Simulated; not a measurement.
# BeBr− (singlet): correlated methods under varied settings at distance Br1–Be2 = 7.536 Å, part 2 of 2

Gaussian basis; the settings change from run to run. Earlier steps stand in the parts before.

**7. CASCI(2,3)/STO-3G**

in.yaml

```yaml
crystal:
  periodic: [false, false, false]
  atoms:
    - {symbol: Br, position_ang: [0.000000, 0.000000, 0.000000]}
    - {symbol: Be, position_ang: [0.000000, 0.000000, 7.536000]}
basis:
  gaussian: {orbitals: STO-3G}
total_charge: -1
correlation: {active_space: {window: {electrons: 2, orbitals: 3}, fixed_orbitals: true}}
```

Command:

```sh
dft run in.yaml --threads 1 --pin off --events-out ev --progress --plain --max-ram 2393MiB
```

Log:

```text
Functional definition: HF
  name "HF"
  cite "Fock, Z. Phys. 61, 126 (1930) doi:10.1007/BF01340294"
  parent pbe
  exchange = exact_x
  correlation = 0
229 factors; integrals over basis functions are off by at most 1.3e-5 eV
mean field evaluation 1: about -69630.7903 eV, gradient 3.4e-1 eV
mean field evaluation 2: about -69630.7903 eV, gradient 3.5e-1 eV
mean field evaluation 4: about -69630.7920 eV, gradient 9.5e-3 eV
mean field evaluation 8: about -69630.7920 eV, gradient 4.4e-6 eV
mean field -69630.79201734 eV, -2558.8844091914 hartree, gradient 4.4e-6 eV, S^2 0.000000; 0 other end points of the search recorded, 0 dependent functions left out
reference -69630.79201734 eV, -2558.8844091914 hartree; 20, 20 occupied and 3, 3 virtual orbitals, 229 factors
state -69630.79201734 eV, -2558.8844091914 hartree
WARN: the results are in doubt because the space or a class takes a part of the degenerate orbitals at 2.8305 eV
Total energy: -69630.79201734 eV, -2558.8844091914 hartree
In doubt: the space or a class takes a part of the degenerate orbitals at 2.8305 eV
```

Wall time 0.21 s (1 thread of Intel Xeon at 2.50GHz, shared host).

From the report: 5 determinants; active occupations 2.00, 0.00, 0.00. The program marks this result as in doubt; its last lines say why.

**8. CCSD on UHF/def2-mTZVP**

in.yaml

```yaml
crystal:
  periodic: [false, false, false]
  atoms:
    - {symbol: Br, position_ang: [0.000000, 0.000000, 0.000000]}
    - {symbol: Be, position_ang: [0.000000, 0.000000, 7.536000]}
basis:
  gaussian: {orbitals: def2-mTZVP, fitting: {mean_field: def2-universal-jkfit}}
total_charge: -1
magnetization: {spin_polarized: true, initial_magnetization: 0}
correlation: {method: ccsd, electrons: valence}
accuracy: high
```

Same command.

Log:

```text
Functional definition: HF
  name "HF"
  cite "Fock, Z. Phys. 61, 126 (1930) doi:10.1007/BF01340294"
  parent pbe
  exchange = exact_x
  correlation = 0
317 factors; integrals over basis functions are off by at most 2.4e-1 eV
mean field evaluation 1: about -70397.2747 eV, gradient 5.1e0 eV
mean field evaluation 2: about -70397.3122 eV, gradient 2.4e0 eV
mean field evaluation 4: about -70397.3194 eV, gradient 1.4e-1 eV
mean field evaluation 8: about -70397.3245 eV, gradient 1.4e-1 eV
mean field evaluation 16: about -70397.3268 eV, gradient 9.9e-6 eV
mean field evaluation 32: about -70397.3196 eV, gradient 3.0e-5 eV
mean field evaluation 64: about -70395.8718 eV, gradient 5.1e0 eV
mean field evaluation 96: about -70393.7726 eV, gradient 1.8e-1 eV
mean field evaluation 128: about -70393.7504 eV, gradient 8.4e-2 eV
mean field evaluation 160: about -70393.7503 eV, gradient 7.7e-2 eV
mean field evaluation 192: about -70393.7494 eV, gradient 3.2e-1 eV
mean field evaluation 224: about -70393.7806 eV, gradient 2.4e-1 eV
mean field evaluation 256: about -70393.7561 eV, gradient 4.6e-4 eV
mean field evaluation 288: about -70393.7911 eV, gradient 4.9e-3 eV
mean field evaluation 320: about -70393.7504 eV, gradient 1.4e0 eV
mean field evaluation 352: about -70393.7557 eV, gradient 1.0e-2 eV
mean field evaluation 384: about -70393.6209 eV, gradient 6.3e0 eV
mean field -70397.32677000 eV, -2587.0540417756 hartree, gradient 9.3e-9 eV, S^2 0.113105; 8 other end points of the search recorded, 0 dependent functions left out
determinant -70397.32677000 eV, -2587.0540417756 hartree, with singles and doubles -70405.13706928 eV, -2587.3410649801 hartree
determinant -70397.31959393 eV, -2587.0537780598 hartree, with singles and doubles -70405.13662892 eV, -2587.3410487972 hartree
determinant -70397.32677000 eV, -2587.0540417756 hartree, with singles and doubles -70405.13632121 eV, -2587.3410374890 hartree
determinant -70397.31959393 eV, -2587.0537780598 hartree, with singles and doubles -70405.13647443 eV, -2587.3410431196 hartree
9 core orbitals not correlated: weight in the atoms' cores, before any rotation towards them, 1.000 or more for the frozen orbitals, at most 0.000 for the correlated occupied ones
reference -70397.31959393 eV, -2587.0537780598 hartree; 11, 11 occupied and 27, 27 virtual orbitals, 317 factors
second order -7.11588780 eV of doubles, -0.00000000 eV of singles
cycle   1  -7.81688045 eV  change    4.9e-8 eV  update   2.1e-6
cycle   2  -7.81688055 eV  change   -1.0e-7 eV  update   1.8e-6
cycle   3  -7.81688070 eV  change   -1.5e-7 eV  update   5.2e-7
cycle   4  -7.81688082 eV  change   -1.2e-7 eV  update   2.6e-7
cycle   5  -7.81688089 eV  change   -7.3e-8 eV  update   9.4e-8
cycle   6  -7.81688090 eV  change   -4.2e-9 eV  update   4.1e-8
cycle   7  -7.81688088 eV  change    1.7e-8 eV  update   2.5e-8
cycle   8  -7.81688079 eV  change    9.5e-8 eV  update   6.8e-8
cycle   9  -7.81688074 eV  change    4.7e-8 eV  update   3.0e-8
cycle  10  -7.81688072 eV  change    1.8e-8 eV  update   1.0e-8
cycle  11  -7.81688071 eV  change    9.3e-9 eV  update   5.0e-9
cycle  12  -7.81688071 eV  change    3.8e-9 eV  update   3.0e-9
cycle  13  -7.81688071 eV  change   9.0e-10 eV  update   1.3e-9
Total energy: -70405.13647464 eV, -2587.3410431274 hartree
```

Run time: 24 s. Hardware: 1 thread of Intel Xeon at 2.50GHz, shared host.

From the report: ⟨S²⟩ of the determinant 0.000 (pure singlet: 0.00); correlation -7.8169 eV; T1 0.007; largest double amplitude 0.15.

**9. CCSDT on RHF/aug-cc-pVDZ**

in.yaml

```yaml
crystal:
  periodic: [false, false, false]
  atoms:
    - {symbol: Br, position_ang: [0.000000, 0.000000, 0.000000]}
    - {symbol: Be, position_ang: [0.000000, 0.000000, 7.536000]}
basis:
  gaussian: {orbitals: aug-cc-pVDZ}
total_charge: -1
magnetization: {spin_polarized: false}
hamiltonian: {pseudopotentials: {relativity: scalar}}
correlation: {method: ccsdt, electrons: outside_noble_gas}
scf: {omitted_lower_state_checks: [cluster_reference]}
```

Launched as before.

Log:

```text
Functional definition: HF
  name "HF"
  cite "Fock, Z. Phys. 61, 126 (1930) doi:10.1007/BF01340294"
  parent pbe
  exchange = exact_x
  correlation = 0
these checks for a lower state are left out or cut short: cluster_reference
976 factors; integrals over basis functions are off by at most 1.6e-7 eV
mean field evaluation 1: about -71067.7682 eV, gradient 4.5e0 eV
mean field evaluation 2: about -71067.7690 eV, gradient 4.5e0 eV
mean field evaluation 4: about -71067.8158 eV, gradient 2.5e-1 eV
mean field evaluation 8: about -71067.8162 eV, gradient 2.3e-6 eV
mean field -71067.81619380 eV, -2611.6940736261 hartree, gradient 6.3e-6 eV, S^2 0.000000; 0 other end points of the search recorded, 0 dependent functions left out; unrestricted orbitals would lower it
15 core orbitals not correlated: weight in the atoms' cores, before any rotation towards them, 1.000 or more for the frozen orbitals, at most 0.000 for the correlated occupied ones
reference -71067.81619380 eV, -2611.6940736261 hartree; 5, 5 occupied and 39, 39 virtual orbitals, 976 factors
second order -4.23917736 eV of doubles, -0.00000000 eV of singles
cycle   1  -4.72324317 eV  change   -4.8e-1 eV  update   8.9e-2
cycle   2  -5.07530810 eV  change   -3.5e-1 eV  update   4.5e-2
cycle   3  -5.15528954 eV  change   -8.0e-2 eV  update   2.2e-2
cycle   4  -5.13558350 eV  change    2.0e-2 eV  update   4.3e-3
cycle   5  -5.13574350 eV  change   -1.6e-4 eV  update   1.9e-3
cycle   6  -5.13647232 eV  change   -7.3e-4 eV  update   7.7e-4
cycle   7  -5.13629495 eV  change    1.8e-4 eV  update   3.6e-4
cycle   8  -5.13604240 eV  change    2.5e-4 eV  update   1.6e-4
cycle   9  -5.13596689 eV  change    7.6e-5 eV  update   6.3e-5
cycle  10  -5.13601152 eV  change   -4.5e-5 eV  update   3.5e-5
cycle  11  -5.13600203 eV  change    9.5e-6 eV  update   2.9e-5
cycle  12  -5.13601018 eV  change   -8.1e-6 eV  update   3.0e-5
cycle  13  -5.13601310 eV  change   -2.9e-6 eV  update   2.4e-5
cycle  14  -5.13601447 eV  change   -1.4e-6 eV  update   3.3e-5
cycle  15  -5.13601413 eV  change    3.4e-7 eV  update   2.9e-5
cycle  16  -5.13601359 eV  change    5.4e-7 eV  update   3.2e-5
cycle  17  -5.13601333 eV  change    2.6e-7 eV  update   2.6e-5
cycle  18  -5.13601320 eV  change    1.3e-7 eV  update   1.4e-5
cycle  19  -5.13601308 eV  change    1.2e-7 eV  update   5.1e-6
cycle  20  -5.13601301 eV  change    6.6e-8 eV  update   1.7e-6
cycle  21  -5.13601306 eV  change   -4.6e-8 eV  update   7.6e-7
Total energy: -71072.95220686 eV, -2611.8828186248 hartree
Relativity: scalar
Checks for a lower state left out: cluster_reference
```

It took 16 s on 1 thread of Intel Xeon at 2.50GHz, shared host.

From the report: correlation -5.1360 eV; T1 0.012; largest double amplitude 0.13.

**10. CCSD/aug-cc-pVDZ**

in.yaml

```yaml
crystal:
  periodic: [false, false, false]
  atoms:
    - {symbol: Br, position_ang: [0.000000, 0.000000, 0.000000]}
    - {symbol: Be, position_ang: [0.000000, 0.000000, 7.536000]}
basis:
  gaussian: {orbitals: aug-cc-pVDZ}
total_charge: -1
magnetization: {spin_polarized: true, initial_magnetization: 0}
hamiltonian: {xc: {name: PBE}}
correlation: {method: ccsd, electrons: valence}
output: {forces: true}
```

Same command.

Log:

```text
Functional definition: PBE
  name "PBE"
  cite "Perdew, Burke & Ernzerhof, Phys. Rev. Lett. 77, 3865 (1996) doi:10.1103/PhysRevLett.77.3865"
  parent pbe
  parameter kappa = 0.804
  parameter beta = 0.06672455060314922
  exchange = pbe_x(kappa = kappa, mu = beta*pi^2/3)
  correlation = pbe_c(beta = beta)
603 factors; integrals over basis functions are off by at most 1.8e-4 eV
mean field evaluation 1: about -70434.5071 eV, gradient 1.4e1 eV
mean field evaluation 2: about -70434.5032 eV, gradient 1.4e1 eV
mean field evaluation 4: about -70188.5426 eV, gradient 7.3e1 eV
mean field evaluation 8: about -70435.4420 eV, gradient 6.7e-2 eV
mean field evaluation 16: about -70435.4422 eV, gradient 2.0e-6 eV
mean field evaluation 32: about -70435.4422 eV, gradient 1.2e-4 eV
mean field evaluation 64: about -70432.8167 eV, gradient 2.7e0 eV
mean field evaluation 96: about -70435.4420 eV, gradient 3.9e-2 eV
mean field evaluation 128: about -70435.4364 eV, gradient 1.4e-1 eV
mean field evaluation 160: about -70435.4377 eV, gradient 1.1e-1 eV
mean field evaluation 192: about -70431.4936 eV, gradient 3.8e0 eV
mean field evaluation 224: about -70435.4422 eV, gradient 2.0e-6 eV
mean field -70435.44220691 eV, -2588.4547582465 hartree, gradient 2.0e-6 eV, S^2 0.000000; 12 other end points of the search recorded, 0 dependent functions left out
9 core orbitals not correlated: weight in the atoms' cores, before any rotation towards them, 1.000 or more for the frozen orbitals, at most 0.000 for the correlated occupied ones
reference -70396.37968156 eV, -2587.0192369175 hartree; 11, 11 occupied and 39, 39 virtual orbitals, 603 factors
second order -4.85703322 eV of doubles, -0.32236632 eV of singles
cycle   1  -5.45934146 eV  change   -2.9e-1 eV  update   1.0e-1
cycle   2  -5.62243065 eV  change   -1.6e-1 eV  update   7.4e-2
cycle   3  -5.82562812 eV  change   -2.0e-1 eV  update   3.3e-2
cycle   4  -5.85073131 eV  change   -2.5e-2 eV  update   1.6e-2
cycle   5  -5.85044535 eV  change    2.9e-4 eV  update   4.1e-3
cycle   6  -5.84996931 eV  change    4.8e-4 eV  update   1.7e-3
cycle   7  -5.85015713 eV  change   -1.9e-4 eV  update   5.2e-4
cycle   8  -5.85017425 eV  change   -1.7e-5 eV  update   2.6e-4
cycle   9  -5.85011771 eV  change    5.7e-5 eV  update   1.0e-4
cycle  10  -5.85011422 eV  change    3.5e-6 eV  update   4.8e-5
cycle  11  -5.85012669 eV  change   -1.2e-5 eV  update   1.9e-5
cycle  12  -5.85012742 eV  change   -7.3e-7 eV  update   7.0e-6
cycle  13  -5.85012762 eV  change   -2.0e-7 eV  update   2.1e-6
cycle  14  -5.85012754 eV  change    7.5e-8 eV  update   7.9e-7
cycle  15  -5.85012678 eV  change    7.7e-7 eV  update   4.0e-7
cycle  16  -5.85012642 eV  change    3.6e-7 eV  update   2.4e-7
cycle  17  -5.85012621 eV  change    2.1e-7 eV  update   1.0e-7
cycle  18  -5.85012617 eV  change    4.0e-8 eV  update   6.1e-8
cycle  19  -5.85012613 eV  change    3.8e-8 eV  update   2.9e-8
cycle  20  -5.85012614 eV  change   -6.3e-9 eV  update   2.4e-8
cycle  21  -5.85012615 eV  change   -8.4e-9 eV  update   1.3e-8
the calculation of the forces begins
Total energy: -70402.22980771 eV, -2587.2342250881 hartree
Atom 0 at     0.000000     0.000000     0.000000 Å, force     0.000000    -0.000000     0.007122 eV/Å
Atom 1 at     0.000000     0.000000     7.536000 Å, force     0.000000    -0.000000    -0.007122 eV/Å
Dipole moment:    -0.000000     0.000000     0.652199 e Å
```

Run time: 61 s. Hardware: 1 thread of Intel Xeon at 2.50GHz, shared host; peak memory 0.27 GiB.

From the report: ⟨S²⟩ of the determinant 0.000 (pure singlet: 0.00); correlation -5.8501 eV; T1 0.027; largest double amplitude 0.13. The orbitals are Kohn-Sham ones, so correlation energy and T1 don't compare with those on Hartree-Fock orbitals.

**11. The runs in one table**

 † marks a result that the program doubts.

```csv
level,correlated,functions,energy (eV),time
CISD/def2-mTZVP,valence,47,-70404.0094,7 s
HF/cc-pVDZ,,41,-70396.2167,2.8 s
CCSD on UHF/aug-cc-pVDZ (relativity set),outside noble gas,59,-71072.8577,36 s
CCSD on RHF/x2c-TZVPPall,outside noble gas,67,-71275.2173,2.3 s
CCSD(T) on RHF/def2-TZVP,valence,67,-70407.4642,2.9 s
"CASCI(2,3)/STO-3G †",,23,-69630.7920,0.21 s
CCSD on UHF/def2-mTZVP,valence,47,-70405.1365,24 s
CCSDT on RHF/aug-cc-pVDZ (relativity set),outside noble gas,59,-71072.9522,16 s
CCSD/aug-cc-pVDZ (on PBE orbitals),valence,59,-70402.2298,61 s
```

**12. Outcome**

What follows sums up all 2 parts.

| quantity | value |
| --- | --- |
| runs | 9 |
| quickest | CASCI(2,3)/STO-3G †, 0.21 s |
| slowest | CCSD/aug-cc-pVDZ (on PBE orbitals), 61 s |

Total energies in different bases, with other cores or another treatment of relativity can't be set against each other. CCSD/aug-cc-pVDZ (on PBE orbitals) took 291 times as long as CASCI(2,3)/STO-3G †; the jobs differ in more than the method.
